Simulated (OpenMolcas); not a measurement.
# Ru²⁺ among point charges: CASSCF and CASPT2 levels and susceptibility

Aim: the splitting of the states of Ru²⁺ in the field of 6 point charges, its lowest levels with spin-orbit coupling and its magnetic susceptibility.

Program: OpenMolcas 26.06. Level of theory: state-averaged CASSCF and CASPT2, spin-orbit coupling by RASSI with atomic mean-field integrals. These are calculated values, not measurements, unless marked.

**1. The system**

- Species: Ru²⁺ (ruthenium, Z = 44, 42 electrons)
- Basis: ANO-RCC-VDZP [6s5p3d1f], 43 functions
- Scalar Hamiltonian: DKH2, point nucleus
- Inactive shells: 1s 2s 2p 3s 3p 3d 4s 4p
- Active space: 6 electrons in 5 orbitals (4d)
- Some configurations of this space: 4d⁶
- Orbitals: optimised for each spin and parity, averaged over all roots

The outer shells:

4d6
```
4d [↑↓][↑ ][↑ ][↑ ][↑ ]
```

The ion sits among 6 point charges of -1.7 e arranged as an octahedron (Oh), 2.12 Å from the ion.

The work runs as a chain of OpenMolcas steps in one folder; each step below is one input file. Labels, J, g values, rates, χT and fits are worked out afterwards by a script from the matrices that RASSI stores. The input lists half of the charges; inversion (Group=XYZ) makes the rest.

**2. One- and two-electron integrals**

The input, a.inp:

```
&GATEWAY
Coord
1

Ru 0.0 0.0 0.0
Basis=ANO-RCC-VDZP
Group=XYZ
NoMove
AngMom=0.0 0.0 0.0
AMFI
XField
3 Angstrom 0
2.120000 0.000000 0.000000 -1.700000
0.000000 2.120000 0.000000 -1.700000
0.000000 0.000000 2.120000 -1.700000
&SEWARD
```

The run is started by

```sh
$ OMP_NUM_THREADS=1 MOLCAS_MEM=1689 MOLCAS_PROJECT=a pymolcas a.inp > a.log
```

Standard output:

```text
Basis set label: RU.ANO-RCC...6S5P3D1F.

      Electronic valence basis set:
      ------------------
      Associated Effective Charge  44.000000 au
      Associated Actual Charge     44.000000 au
      Nuclear Model: Point charge

      Shell  nPrim  nBasis  Cartesian Spherical Contaminant
         s      21       6        X
         p      18       5        X
         d      13       3                 X
         f       6       1                 X
                  Relativistic Douglas-Kroll-Hess integrals:
                    - DKH order of Hamiltonian: 2
                    - DKH order of Properties : 0
                  Atomic mean-field integrals
```

**3. Reference wave functions, quintets of even parity, 5 roots**

The input, a.inp:

```
&RASSCF
FileOrb=start.orb
Symmetry=1
Spin=5
nActEl=6 0 0
Inactive=9 9
Ras2=5 0
CIRoot=5 5 1
SDav=5
CIMx=300
Iter=120 100
PrWF=0.3
OrbListing=Nothing
MaxOrb=0
>>> COPY $Project.JobIph JOB001
```

The run is started by

```sh
$ OMP_NUM_THREADS=1 MOLCAS_MEM=1689 MOLCAS_PROJECT=a pymolcas a.inp > a.log
```

start.orb holds the contracted functions of the basis, ordered by shell, or the orbitals of the step before.

Standard output, cut to the lines that bear on the results:

```text
[...]
      Number of active orbitals                  5
[...]
      Spin quantum number                      2.0
[...]
      Active orbitals                            5   0
[...]
      Number of CSFs                             5
      Number of root(s) required                 5
[...]
      Convergence after 10 iterations
[...]
      Natural orbitals and occupation numbers for root  1
      sym 1:   1.000000   1.000000   1.000000   2.000000   1.000000
      Natural orbitals and occupation numbers for root  2
      sym 1:   2.000000   1.000000   1.000000   1.000000   1.000000
      Natural orbitals and occupation numbers for root  3
      sym 1:   1.000000   2.000000   1.000000   1.000000   1.000000
::    RASSCF root number  1 Total energy:  -4531.68166615
::    RASSCF root number  2 Total energy:  -4531.68166615
::    RASSCF root number  3 Total energy:  -4531.68166615
::    RASSCF root number  4 Total energy:  -4531.63638600
::    RASSCF root number  5 Total energy:  -4531.63638600
```

**4. Reference wave functions, triplets of even parity, 45 roots**

The input, a.inp:

```
&RASSCF
FileOrb=start.orb
Symmetry=1
Spin=3
nActEl=6 0 0
Inactive=9 9
Ras2=5 0
CIRoot=45 45 1
SDav=45
CIMx=300
Iter=120 100
PrWF=0.3
OrbListing=Nothing
MaxOrb=0
>>> COPY $Project.JobIph JOB002
```

The run is started by

```sh
$ OMP_NUM_THREADS=1 MOLCAS_MEM=1689 MOLCAS_PROJECT=a pymolcas a.inp > a.log
```

Standard output, cut to the lines that bear on the results:

```text
[...]
      Number of active orbitals                  5
[...]
      Spin quantum number                      1.0
[...]
      Active orbitals                            5   0
[...]
      Number of CSFs                            45
      Number of root(s) required                45
[...]
      Convergence after  7 iterations
[...]
      Natural orbitals and occupation numbers for root  1
      sym 1:   1.941597   0.994119   0.088571   1.067050   1.908663
      Natural orbitals and occupation numbers for root  2
      sym 1:   1.760994   0.248542   0.832338   1.943451   1.214674
      Natural orbitals and occupation numbers for root  3
      sym 1:   1.942974   0.862226   0.219078   1.186777   1.788945
::    RASSCF root number  1 Total energy:  -4531.63355193
::    RASSCF root number  2 Total energy:  -4531.63355193
::    RASSCF root number  3 Total energy:  -4531.63355193
[...]
::    RASSCF root number 27 Total energy:  -4531.54423317
::    RASSCF root number 28 Total energy:  -4531.54259585
::    RASSCF root number 29 Total energy:  -4531.54259585
::    RASSCF root number 30 Total energy:  -4531.54259585
```

**5. CASSCF: singlets of even parity, 50 roots**

The input, a.inp:

```
&RASSCF
FileOrb=start.orb
Symmetry=1
Spin=1
nActEl=6 0 0
Inactive=9 9
Ras2=5 0
CIRoot=50 50 1
SDav=50
CIMx=300
Iter=120 100
PrWF=0.3
OrbListing=Nothing
MaxOrb=0
>>> COPY $Project.JobIph JOB003
```

Standard output, cut to the lines that bear on the results:

```text
[...]
      Number of active orbitals                  5
[...]
      Spin quantum number                      0.0
[...]
      Active orbitals                            5   0
[...]
      Number of CSFs                            50
      Number of root(s) required                50
[...]
      Convergence after  6 iterations
[...]
      Natural orbitals and occupation numbers for root  1
      sym 1:   1.958951   1.958951   0.061574   0.061574   1.958951
      Natural orbitals and occupation numbers for root  2
      sym 1:   1.005898   1.970641   0.998750   0.056902   1.967808
      Natural orbitals and occupation numbers for root  3
      sym 1:   1.970532   1.955383   0.069108   0.986472   1.018505
::    RASSCF root number  1 Total energy:  -4531.62988824
::    RASSCF root number  2 Total energy:  -4531.59909873
::    RASSCF root number  3 Total energy:  -4531.59909873
[...]
::    RASSCF root number 27 Total energy:  -4531.49458752
::    RASSCF root number 28 Total energy:  -4531.49392201
::    RASSCF root number 29 Total energy:  -4531.49392201
::    RASSCF root number 30 Total energy:  -4531.48443927
```

**6. RASSI: spin-orbit coupling between the states**

The input, a.inp:

```
&RASSI
NrOfJobIphs=3 5 45 50
1 2 3 4 5
1 2 3 4 5 6 7 8 9 10 11 12 13 14 15 16 17 18 19 20 21 22 23 24 25 26 27
28 29 30 31 32 33 34 35 36 37 38 39 40 41 42 43 44 45
1 2 3 4 5 6 7 8 9 10 11 12 13 14 15 16 17 18 19 20 21 22 23 24 25 26 27
28 29 30 31 32 33 34 35 36 37 38 39 40 41 42 43 44 45 46 47 48 49 50
IphNames
JOB001
JOB002
JOB003
EJob
SpinOrbit
DIPRint=1.0
SOCoupling=1000.0
Subsets=2
Property=9
'ANGMOM' 1 'ANGMOM' 2 'ANGMOM' 3 'MLTPL  1' 1 'MLTPL  1' 2 'MLTPL  1' 3
'AMFI' 1 'AMFI' 2 'AMFI' 3
SOProperty=3
'ANGMOM' 1 'ANGMOM' 2 'ANGMOM' 3
```

Standard output, cut to the lines that bear on the results:

```text
SPIN-FREE ENERGIES:
  (Shifted by EMIN (a.u.) =      -4531.6816661460)
 SF State       Relative EMIN(au)   Rel lowest level(eV)    D:o, cm**(-1)      L_eff
     1             0.0000000000        0.0000000000              0.0000         2.0
     2             0.0000000000        0.0000000000              0.0000         2.0
     3             0.0000000000        0.0000000000              0.0000         2.0
     4             0.0452801509        1.2321356749           9937.8444         2.0
     5             0.0452801509        1.2321356749           9937.8444         2.0
     6             0.0481142144        1.3092544727          10559.8495         3.9
     7             0.0481142144        1.3092544727          10559.8495         3.9
     8             0.0481142144        1.3092544727          10559.8495         3.9
    51             0.0517779065        1.4089486125          11363.9369         4.8
    10             0.0634835099        1.7274743090          13933.0199         4.3
[...]
Eigenvalues of complex Hamiltonian:
   -----------------------------------
  (Shifted by EMIN (a.u.) =      -4531.6816661460)
 SO State       Relative EMIN(au)   Rel lowest level(eV)    D:o, cm**(-1)     J-value
     1            -0.0043595194        0.0000000000              0.0000         3.0
     2            -0.0043595194        0.0000000000              0.0000         3.1
     3            -0.0043595194        0.0000000000              0.0000         3.0
     4            -0.0026359420        0.0469009317            378.2815         2.6
     5            -0.0026359420        0.0469009317            378.2815         2.9
     6            -0.0022553719        0.0572567710            461.8070         2.2
     7            -0.0022553719        0.0572567710            461.8070         2.9
     8            -0.0022553719        0.0572567710            461.8070         2.9
     9            -0.0002022543        0.1131249479            912.4142         2.2
    10             0.0008038626        0.1405027840           1133.2314         1.9
    11             0.0008038626        0.1405027840           1133.2314         1.9
[...]
```

These steps took 29 s in all on 1 thread, shared host.

Spin-free states, with their symmetry labels:

| state | degeneracy | E (cm-1) | free-ion L (%) |
| --- | --- | --- | --- |
| 5T2 | 3 | 0 | D (100) |
| 5E | 2 | 9938 | D (100) |
| 3T1 | 3 | 10560 | H (50) |
| 1A1 | 1 | 11364 | G (52) |
| 3T2 | 3 | 13933 | H (50) |
| 3T1 | 3 | 17808 | H (69) |
| 1T1 | 3 | 18121 | I (61) |
| 3T2 | 3 | 19465 | G (64) |
| 3E | 2 | 20240 | H (48) |
| 3T1 | 3 | 21006 | P (46) |
| 1T2 | 3 | 24099 | I (87) |
| 3T2 | 3 | 24690 | F (62) |
| 3A2 | 1 | 25732 | F (100) |
| 1E | 2 | 26849 | G (73) |
| 3T1 | 3 | 27403 | H (50) |
| 1A1 | 1 | 27599 | I (51) |
| 3E | 2 | 27980 | H (51) |
| 1T2 | 3 | 28477 | D (43) |
| 3A1 | 1 | 30163 | G (100) |
| 3T2 | 3 | 30522 | D (57) |
| 1T1 | 3 | 30547 | G (56) |
| 1A2 | 1 | 31098 | I (85) |
| 3T1 | 3 | 33851 | G (31) |
| 1T2 | 3 | 33996 | I (37) |

With spin-orbit coupling:

| E (cm-1) | Degeneracy | Label | 2S+1 |
| --- | --- | --- | --- |
| 0.0 | 3 | T2 | 5 |
| 378.3 | 2 | E | 5 |
| 461.8 | 3 | T1 | 5 |
| 912.4 | 1 | A1 | 5 |
| 1133 | 3 | T1 | 5 |
| 1237 | 3 | T2 | 5 |
| 9847 | 1 | A1 | 3 |
| 10644 | 2 | E | 5 |
| 10679 | 3 | T2 | 5 |
| 10711 | 3 | T1 | 5 |
| 10715 | 1 | A2 | 5 |
| 10744 | 1 | A1 | 5 |
| 10891 | 2 | E | 3 |
| 11042 | 3 | T2 | 3 |
| 11906 | 3 | T1 | 3 |
| 14165 | 3 | T1 | 3 |
| 14511 | 1 | A1 | 1 |
| 14621 | 2 | E | 3 |
| 14963 | 3 | T2 | 3 |
| 15070 | 1 | A2 | 3 |
| 17737 | 3 | T1 | 3 |
| 18247 | 2 | E | 3 |
| 18482 | 3 | T2 | 3 |
| 18931 | 1 | A1 | 3 |

The table of states holds 24 of 43 computed; the rest, higher up, is left out.

Powder χT (cm³ K/mol): 3.22 at 2 K, 3.24 at 5 K, 3.27 at 10 K, 3.33 at 20 K, 3.50 at 50 K, 3.78 at 100 K, 4.01 at 150 K, 4.16 at 200 K, 4.25 at 250 K, 4.30 at 300 K.

[end of part 1 of 2]
